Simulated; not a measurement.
**C2H5GaO: trial inputs and their diagnosis**

Aim: try 3 inputs for C2H5GaO as typed, read how each ends, and find what has to change.

Program: an electronic-structure code, Gaussian basis. Level of theory: the settings change from run to run. These are calculated values, not measurements.

## (1) The molecule

The structure was relaxed beforehand with PBE0-D4 in a triple-zeta def2 set.

9 atoms, charge 0, spin multiplicity 1.

Atoms are counted from 1 here; the program's logs count them from 0.

Bond lengths: C1–O2 1.431 Å, C1–Ga4 1.999 Å, C1–H5 1.097 Å, C1–H6 1.097 Å, O2–C3 1.431 Å, C3–Ga4 1.999 Å, C3–H7 1.097 Å, C3–H8 1.097 Å, Ga4–H9 1.564 Å. Angles: O2–C1–Ga4 90.1°, O2–C1–H5 110.9°, O2–C1–H6 110.9°, Ga4–C1–H5 117.8°, Ga4–C1–H6 117.9°, H5–C1–H6 107.9°, C1–O2–C3 108.7°, O2–C3–Ga4 90.1°, O2–C3–H7 110.9°, O2–C3–H8 110.9°, Ga4–C3–H7 117.9°, Ga4–C3–H8 117.8°, H7–C3–H8 107.9°, C1–Ga4–C3 71.1°, C1–Ga4–H9 144.4°, C3–Ga4–H9 144.4°.

## (2) Attempt 1

Contents of in.yaml:

```yaml
crystal:
  periodic: [false, false, false]
  atoms:
    - {symbol: C, position_ang: [-0.162785, 0.764725, -0.414001]}
    - {symbol: O, position_ang: [0.536928, 0.091677, -0.514464]}
    - {symbol: C, position_ang: [0.448351, -0.672782, 0.024005]}
    - {symbol: Ga, position_ang: [-0.501694, -0.012961, 0.578372]}
    - {symbol: H, position_ang: [-0.599938, 0.604023, -1.023538]}
    - {symbol: H, position_ang: [-0.016170, 1.395996, -0.422231]}
    - {symbol: H, position_ang: [1.002315, -0.636390, 0.439943]}
    - {symbol: H, position_ang: [0.494648, -1.309636, -0.312274]}
    - {symbol: H, position_ang: [-1.362038, -0.151434, 1.423269]}
basis:
  gaussian: {orbitals: aug-cc-pVTZ, final_grid: {core_spheres: 20, valence_spheres: 16, degree: 47}}
magnetization: {spin_polarized: true, initial_magnetization: 0}
hamiltonian: {xc: {name: HF}, pseudopotentials: {relativity: scalar}}
accuracy: high
output: {forces: true}
```

Command:

```
$ dft run in.yaml --threads 2 --pin off --events-out ev --progress --plain --max-ram 4352MiB
```

Output, cut to the lines that bear on the results:

```text
Functional definition: HF
  name "HF"
  cite "Fock, Z. Phys. 61, 126 (1930) doi:10.1007/BF01340294"
  parent pbe
[...]
4117 factors; integrals over basis functions are off by at most 4.5e-9 eV
[...]
mean field -56850.00443404 eV, -2089.1991286340 hartree, gradient 1.1e-8 eV, S^2 0.000000; 1 other end points of the search recorded, 0 dependent functions left out
[...]
reference -56850.00443404 eV, -2089.1991286340 hartree; 28, 28 occupied and 284, 284 virtual orbitals, 4117 factors
Total energy: -56850.00443404 eV, -2089.1991286340 hartree
Relativity: scalar
Atom 0 at    -0.162785     0.764725    -0.414001 Å, force   -29.611095    17.043388    -8.444047 eV/Å
Atom 1 at     0.536928     0.091677    -0.514464 Å, force    64.254563    23.726235   -64.631101 eV/Å
Atom 2 at     0.448351    -0.672782     0.024005 Å, force    -3.461296   -58.430473    11.925789 eV/Å
Atom 3 at    -0.501694    -0.012961     0.578372 Å, force   -57.559065    -2.251274    63.921129 eV/Å
Atom 4 at    -0.599938     0.604023    -1.023538 Å, force   -21.135709    -2.368667   -23.260458 eV/Å
Atom 5 at    -0.016170     1.395996    -0.422231 Å, force    14.214148    62.498367    -2.334316 eV/Å
Atom 6 at     1.002315    -0.636390     0.439943 Å, force    38.060731    -2.702799    31.737755 eV/Å
Atom 7 at     0.494648    -1.309636    -0.312274 Å, force     3.340454   -36.444853   -17.378880 eV/Å
Atom 8 at    -1.362038    -0.151434     1.423269 Å, force    -8.102732    -1.069924     8.464131 eV/Å
Dipole moment:     0.290572     0.062489    -0.226539 e Å
```

Run time: 64 s. Hardware: 2 threads of Intel Xeon 6975P-C, shared host; peak memory 3 GiB.

What is wrong: It ended without an error, which proves nothing about the input. The geometry is squeezed well below its size. The shortest distance is 0.65 Å (C1–H6), against 1.10 Å in the relaxed molecule. Its coordinates are also moved off the relaxed structure. Its energy is no property of the relaxed molecule. Cure: use the relaxed coordinates.

## (3) Attempt 2

Contents of in.yaml:

```yaml
crystal:
  periodic: [false, false, false]
  atoms:
    - {symbol: C, position_ang: [-0.341908, 0.881093, -0.544895]}
    - {symbol: O, position_ang: [1.026571, 0.196756, -0.852811]}
    - {symbol: C, position_ang: [0.724454, -0.976690, -0.079353]}
    - {symbol: Ga, position_ang: [-0.904578, -0.160968, 0.904697]}
    - {symbol: H, position_ang: [-0.709368, 1.056836, -1.653472]}
    - {symbol: H, position_ang: [0.135396, 1.835468, -0.291031]}
    - {symbol: H, position_ang: [1.651401, -1.079831, 0.664242]}
    - {symbol: H, position_ang: [0.663370, -1.838673, -0.538942]}
    - {symbol: H, position_ang: [-1.953647, -0.352265, 2.267025]}
basis:
  gaussian: {orbitals: def2-SVPD}
hamiltonian: {xc: {name: LC-wPBE}}
scf: {lower_state_search: light}
relax: {f_tol: 0.0001, max_steps: 3}
output: {forces: true}
```

Launched as before.

Output:

```text
Functional definition: LC-wPBE
  name "LC-wPBE"
  cite "Vydrov & Scuseria, J. Chem. Phys. 125, 234109 (2006) doi:10.1063/1.2409292"
  cite "Heyd & Scuseria, J. Chem. Phys. 120, 7274 (2004) doi:10.1063/1.1668634"
  cite "Ernzerhof & Perdew, J. Chem. Phys. 109, 3313 (1998) doi:10.1063/1.476928"
  cite "Perdew, Burke & Ernzerhof, Phys. Rev. Lett. 77, 3865 (1996) doi:10.1103/PhysRevLett.77.3865"
  parent pbe
  parameter omega = 0.4/bohr
  exchange = pbe_x_sr(omega) + exact_x_lr(omega)
  correlation = pbe_c
1258 factors; their error is unknown
619 factors; integrals over basis functions are off by at most 5.7e-7 eV
mean field evaluation 1: about -56553.2934 eV, gradient 4.6e1 eV
mean field evaluation 2: about -56553.0518 eV, gradient 5.3e1 eV
mean field evaluation 4: about -56557.8468 eV, gradient 3.0e0 eV
mean field evaluation 8: about -56557.8717 eV, gradient 8.4e-2 eV
mean field evaluation 16: about -56557.8060 eV, gradient 9.4e-5 eV
mean field -56557.80599148 eV, -2078.4610339290 hartree, gradient 2.2e-5 eV, S^2 0.000000; 0 other end points of the search recorded, 0 dependent functions left out
the calculation of the forces begins
reference -56557.80599149 eV, -2078.4610339293 hartree; 28, 28 occupied and 113, 113 virtual orbitals, 1258 factors
relax step   1: F+E_penalty+E_count = -56557.80599148 eV  Δ(F+E_penalty+E_count) = +0.000e0 eV  max|allowed force component| = 6.005e0 eV/Å  Δτ_max = 0.0000 Å  (33 SCF iters, accepted)
these checks for a lower state are left out or cut short: starts, cluster_reference, orbital_swaps, neighbouring_geometries, increment
1258 factors; their error is unknown
619 factors; integrals over basis functions are off by at most 5.1e-7 eV
mean field -56559.52227218 eV, -2078.5241060814 hartree, gradient 1.7e-5 eV, S^2 0.000000; 0 other end points of the search recorded, 0 dependent functions left out
the calculation of the forces begins
reference -56559.52227219 eV, -2078.5241060817 hartree; 28, 28 occupied and 113, 113 virtual orbitals, 1258 factors
relax step   2: F+E_penalty+E_count = -56559.52227218 eV  Δ(F+E_penalty+E_count) = -1.716e0 eV  max|allowed force component| = 2.104e0 eV/Å  Δτ_max = 0.1950 Å  (40 SCF iters, accepted)
these checks for a lower state are left out or cut short: starts, cluster_reference, orbital_swaps, neighbouring_geometries, increment
1258 factors; their error is unknown
619 factors; integrals over basis functions are off by at most 5.0e-7 eV
mean field evaluation 32: about -56559.7810 eV, gradient 8.1e-5 eV
mean field -56559.78100596 eV, -2078.5336143725 hartree, gradient 1.6e-5 eV, S^2 0.000000; 0 other end points of the search recorded, 0 dependent functions left out
the calculation of the forces begins
reference -56559.78100597 eV, -2078.5336143728 hartree; 28, 28 occupied and 113, 113 virtual orbitals, 1258 factors
relax step   3: F+E_penalty+E_count = -56559.78100596 eV  Δ(F+E_penalty+E_count) = -2.587e-1 eV  max|allowed force component| = 4.056e-1 eV/Å  Δτ_max = 0.1476 Å  (39 SCF iters, accepted)
Error: geometry relaxation did not converge after 3 steps: max|allowed force component| = 4.06e-1 eV/Å (threshold 1.0e-4). Raise `relax.max_steps` over both its present limit and 3, loosen `relax.f_tol`, or start from a geometry closer to equilibrium. Where this run's directory can be resumed (`checkpoint.write`), a resume goes on for up to `relax.max_steps` more
```

It took 9.5 s on 2 threads of Intel Xeon 6975P-C, shared host; peak memory 0.32 GiB.

What is wrong: It stopped unconverged. The relaxation is allowed too few steps for its threshold. The start was also shaken off the relaxed geometry, so there is far to go. Its coordinates are also moved off the relaxed structure. Cure: raise relax.max_steps.

## (4) Attempt 3

Contents of in.yaml:

```yaml
crystal:
  periodic: [false, false, false]
  atoms:
    - {symbol: C, position_ang: [-0.185569, 0.588909, -0.401038]}
    - {symbol: O, position_ang: [0.579259, 0.046026, -0.512859]}
    - {symbol: C, position_ang: [0.533507, -0.655090, 0.107806]}
    - {symbol: Ga, position_ang: [-0.614636, -0.047925, 0.637378]}
    - {symbol: H, position_ang: [-0.546956, 0.600919, -1.087741]}
    - {symbol: H, position_ang: [0.058533, 1.200719, -0.344541]}
    - {symbol: H, position_ang: [1.002593, -0.561361, 0.537230]}
    - {symbol: H, position_ang: [0.395523, -1.158221, -0.207446]}
    - {symbol: H, position_ang: [-1.373877, -0.107566, 1.423525]}
basis:
  gaussian: {orbitals: ANO-RCC-VTZP}
total_charge: 1
magnetization: {spin_polarized: true, initial_magnetization: 1}
hamiltonian: {xc: {name: r2SCAN50}}
output: {forces: true}
```

Launched as before.

Output, cut to the lines that bear on the results:

```text
Functional definition: r2SCAN50
  name "r2SCAN50"
  cite "Bursch, Neugebauer, Ehlert & Grimme, J. Chem. Phys. 156, 134105 (2022) doi:10.1063/5.0086040"
  cite "Furness, Kaplan, Ning, Perdew & Sun, J. Phys. Chem. Lett. 11, 8208 (2020) doi:10.1021/acs.jpclett.0c02405"
  cite "Furness, Kaplan, Ning, Perdew & Sun, J. Phys. Chem. Lett. 11, 9248 (2020) doi:10.1021/acs.jpclett.0c03077"
  parent r2scan
[...]
1608 factors; their error is unknown
[...]
mean field -57006.52341385 eV, -2094.9510950497 hartree, gradient 5.6e-5 eV, S^2 0.754493; 4 other end points of the search recorded, 0 dependent functions left out
[...]
reference -57006.52342810 eV, -2094.9510955731 hartree; 28, 27 occupied and 175, 176 virtual orbitals, 1608 factors
Total energy: -57006.52342810 eV, -2094.9510955731 hartree
Relativity: scalar
Atom 0 at    -0.185569     0.588909    -0.401038 Å, force   -50.406376    16.811394   -15.500592 eV/Å
Atom 1 at     0.579259     0.046026    -0.512859 Å, force    74.885511    10.128799   -65.443179 eV/Å
Atom 2 at     0.533507    -0.655090     0.107806 Å, force    -4.554212    -8.868030    31.537111 eV/Å
Atom 3 at    -0.614636    -0.047925     0.637378 Å, force   -35.830880    -9.492042    42.689656 eV/Å
Atom 4 at    -0.546956     0.600919    -1.087741 Å, force   -15.893261     3.155566   -23.726629 eV/Å
Atom 5 at     0.058533     1.200719    -0.344541 Å, force    16.686236    56.584694     5.140085 eV/Å
Atom 6 at     1.002593    -0.561361     0.537230 Å, force    47.189837     4.542931    46.688259 eV/Å
Atom 7 at     0.395523    -1.158221    -0.207446 Å, force   -18.463443   -70.527062   -36.848740 eV/Å
Atom 8 at    -1.373877    -0.107566     1.423525 Å, force   -13.613413    -2.336251    15.464028 eV/Å
Dipole moment:     0.252255    -0.104636    -0.131018 e Å
```

Wall time 27 s (2 threads of Intel Xeon 6975P-C, shared host); peak memory 0.96 GiB.

What is wrong: It ended without an error, which proves nothing about the input. The geometry is squeezed well below its size. The shortest distance is 0.61 Å (C3–H8), against 1.10 Å in the relaxed molecule. It also asks for charge 1 and multiplicity 2, another species or state than the molecule above. Its energy is no property of the relaxed molecule. Cure: use the relaxed coordinates, and set charge and spin to those of the species named.

## (5) How the tries ended

| attempt | level | ended | cause | time |
| --- | --- | --- | --- | --- |
| 1 | HF/aug-cc-pVTZ | converged | the geometry is squeezed well below its size | 64 s |
| 2 | LC-wPBE/def2-SVPD | not converged | the relaxation is allowed too few steps for its threshold | 9.5 s |
| 3 | r2SCAN50/ANO-RCC-VTZP | converged | the geometry is squeezed well below its size | 27 s |

**Reading.** 2 converged, 1 not converged. The dangerous case is the input that converges on a wrong geometry, charge, spin, basis or grid: often only a look at the input shows it.
